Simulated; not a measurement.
**Mo2N: convergence and cost**

The task, for Mo2N: sweep the occupation rule and width.

Program: an electronic-structure code. Level of theory: DFT PBE, scalar-relativistic, plane waves, PAW. These are calculated values, not measurements.

3 further runs of the same task are left out: 3 for a known fault of the program. Runs told in other sessions of the task aren't counted.

### Step 1. Starting point

It takes space group I4_1/amd (No. 141, tetragonal). The conventional cell has a = 4.200 Å, b = 4.200 Å, c = 8.000 Å, α = 90.00°, β = 90.00°, γ = 90.00°. Mo (site symmetry 2mm) has 3 N at 2.06 to 2.10 Å in its first shell of neighbours. N (site symmetry -4m2) is surrounded by 6 Mo at 2.06 to 2.10 Å.

As a file:

```cif
data_structure
_symmetry_space_group_name_H-M 'P 1'
_symmetry_Int_Tables_number 1
_cell_length_a 4.9820
_cell_length_b 4.9820
_cell_length_c 4.9820
_cell_angle_alpha 130.139
_cell_angle_beta 130.139
_cell_angle_gamma 73.185
_cell_volume 70.56
loop_
_atom_site_label
_atom_site_type_symbol
_atom_site_fract_x
_atom_site_fract_y
_atom_site_fract_z
_atom_site_occupancy
Mo1 Mo 0.25800 0.25800 0.00000 1
Mo2 Mo 0.00800 0.50800 0.50000 1
Mo3 Mo 0.49200 0.99200 0.50000 1
Mo4 Mo 0.74200 0.74200 0.00000 1
N1 N 0.00000 0.00000 0.00000 1
N2 N 0.75000 0.25000 0.50000 1
```

Source of the structure: the Crystallography Open Database. It is taken as it stands there.

### Step 2. The base input

The input, input.yaml:

```yaml
crystal:
  lattice:
    - [-2.1, 2.1, 4.0]
    - [2.1, -2.1, 4.0]
    - [2.1, 2.1, -4.0]
  atoms:
    - { symbol: Mo, position: [0.258, 0.258, 0.0] }
    - { symbol: Mo, position: [0.008, 0.508, 0.5] }
    - { symbol: Mo, position: [0.492, 0.992, 0.5] }
    - { symbol: Mo, position: [0.742, 0.742, 0.0] }
    - { symbol: "N", position: [0.0, 0.0, 0.0] }
    - { symbol: "N", position: [0.75, 0.25, 0.5] }
basis:
  ecutwfc: 420
kpoints:
  mp_grid: { grid: [12, 12, 12] }
hamiltonian:
  xc: pbe
scf:
  occupations: { method: gaussian, width: 0.1 }
output:
  forces: true
  stress: true
  eigenvalues: true
  populations: true
  write_density: true
  write_potential: true
  elf: true
  volumetric_format: npy
```

It was run beforehand and gave: -3432.2715 eV/atom at zero smearing, pressure 10.62 GPa, largest force 0.397 eV/Å, no gap on the mesh, in 6 SCF cycles and 38 s.

### Step 3. Occupation rule and width set to Gaussian 0.01 eV

The input, input.yaml:

```yaml
crystal:
  lattice:
    - [-2.1, 2.1, 4.0]
    - [2.1, -2.1, 4.0]
    - [2.1, 2.1, -4.0]
  atoms:
    - { symbol: Mo, position: [0.258, 0.258, 0.0] }
    - { symbol: Mo, position: [0.008, 0.508, 0.5] }
    - { symbol: Mo, position: [0.492, 0.992, 0.5] }
    - { symbol: Mo, position: [0.742, 0.742, 0.0] }
    - { symbol: "N", position: [0.0, 0.0, 0.0] }
    - { symbol: "N", position: [0.75, 0.25, 0.5] }
basis:
  ecutwfc: 420
kpoints:
  mp_grid: { grid: [12, 12, 12] }
hamiltonian:
  xc: pbe
scf:
  occupations: { method: gaussian, width: 0.01 }
output:
  forces: true
  stress: true
  eigenvalues: true
```

Command:

```sh
$ dft run input.yaml --threads 1 --pin off --max-ram 2560MiB --backend cpu --events-out ev --progress --plain --runs-dir out
```

### Step 4. Occupation rule and width: Fermi–Dirac 0.01 eV

input.yaml: that of step 3 with these lines changed.

```diff
@@ -19,3 +19,3 @@
 scf:
-  occupations: { method: gaussian, width: 0.01 }
+  occupations: { method: fermi_dirac, width: 0.01 }
 output:
```

### Step 5. Occupation rule and width: Fermi–Dirac 0.02 eV

input.yaml: that of step 4 with these lines changed.

```diff
@@ -19,3 +19,3 @@
 scf:
-  occupations: { method: fermi_dirac, width: 0.01 }
+  occupations: { method: fermi_dirac, width: 0.02 }
 output:
```

### Step 6. Occupation rule and width: Fermi–Dirac 0.05 eV

input.yaml: that of step 5 with these lines changed.

```diff
@@ -19,3 +19,3 @@
 scf:
-  occupations: { method: fermi_dirac, width: 0.02 }
+  occupations: { method: fermi_dirac, width: 0.05 }
 output:
```

### Step 7. Occupation rule and width set to Fermi–Dirac 0.2 eV

input.yaml: that of step 6 with these lines changed.

```diff
@@ -19,3 +19,3 @@
 scf:
-  occupations: { method: fermi_dirac, width: 0.05 }
+  occupations: { method: fermi_dirac, width: 0.2 }
 output:
```

### Step 8. Occupation rule and width set to Fermi–Dirac 0.3 eV

input.yaml: that of step 7 with these lines changed.

```diff
@@ -19,3 +19,3 @@
 scf:
-  occupations: { method: fermi_dirac, width: 0.2 }
+  occupations: { method: fermi_dirac, width: 0.3 }
 output:
```

### Step 9. Occupation rule and width set to Methfessel–Paxton 0.02 eV

input.yaml: that of step 8 with these lines changed.

```diff
@@ -19,3 +19,3 @@
 scf:
-  occupations: { method: fermi_dirac, width: 0.3 }
+  occupations: { method: methfessel_paxton, width: 0.02 }
 output:
```

### Step 10. Occupation rule and width set to Methfessel–Paxton 0.2 eV

input.yaml: that of step 9 with these lines changed.

```diff
@@ -19,3 +19,3 @@
 scf:
-  occupations: { method: methfessel_paxton, width: 0.02 }
+  occupations: { method: methfessel_paxton, width: 0.2 }
 output:
```

### Step 11. Occupation rule and width: Methfessel–Paxton 0.5 eV

input.yaml: that of step 10 with these lines changed.

```diff
@@ -19,3 +19,3 @@
 scf:
-  occupations: { method: methfessel_paxton, width: 0.2 }
+  occupations: { method: methfessel_paxton, width: 0.5 }
 output:
```

### Step 12. Occupation rule and width: cold 0.05 eV

input.yaml: that of step 11 with these lines changed.

```diff
@@ -19,3 +19,3 @@
 scf:
-  occupations: { method: methfessel_paxton, width: 0.5 }
+  occupations: { method: cold, width: 0.05 }
 output:
```

### Step 13. Occupation rule and width: cold 0.5 eV

input.yaml: that of step 12 with these lines changed.

```diff
@@ -19,3 +19,3 @@
 scf:
-  occupations: { method: cold, width: 0.05 }
+  occupations: { method: cold, width: 0.5 }
 output:
```

### Step 14. Occupation rule and width: tetrahedron

input.yaml: that of step 13 with these lines changed.

```diff
@@ -19,3 +19,3 @@
 scf:
-  occupations: { method: cold, width: 0.5 }
+  occupations: { method: tetrahedron }
 output:
```

(Steps that only read results are left out.)

**Question.** What does this series show? Wanted: largest energy shift, occupation rule and width.

The runs gave:

| quantity | value |
| --- | --- |
| largest energy shift, occupation rule and width | -1.52 meV/atom at Fermi–Dirac 0.3 |

The free energy moves by up to 91.3 meV/atom (Fermi–Dirac 0.3), the energy extrapolated to zero width by up to 1.52. For the widths that shift F most, the extrapolation takes out most of the shift. In a metal, forces and stress under tetrahedra need not match the slope of their energy. The listed cell is far from this method's equilibrium (10.6 GPa, forces up to 0.40 eV/Å), so its values are not those of the relaxed crystal.

Timing: 13 of the runs behind this (PBE single point; inputs of 6 atoms) took 25 to 33 s of wall time each (median 28 s), on one thread of Arm Neoverse V1 or Arm Neoverse V2. The hosts were shared, so the times are rough. The program was a development build.
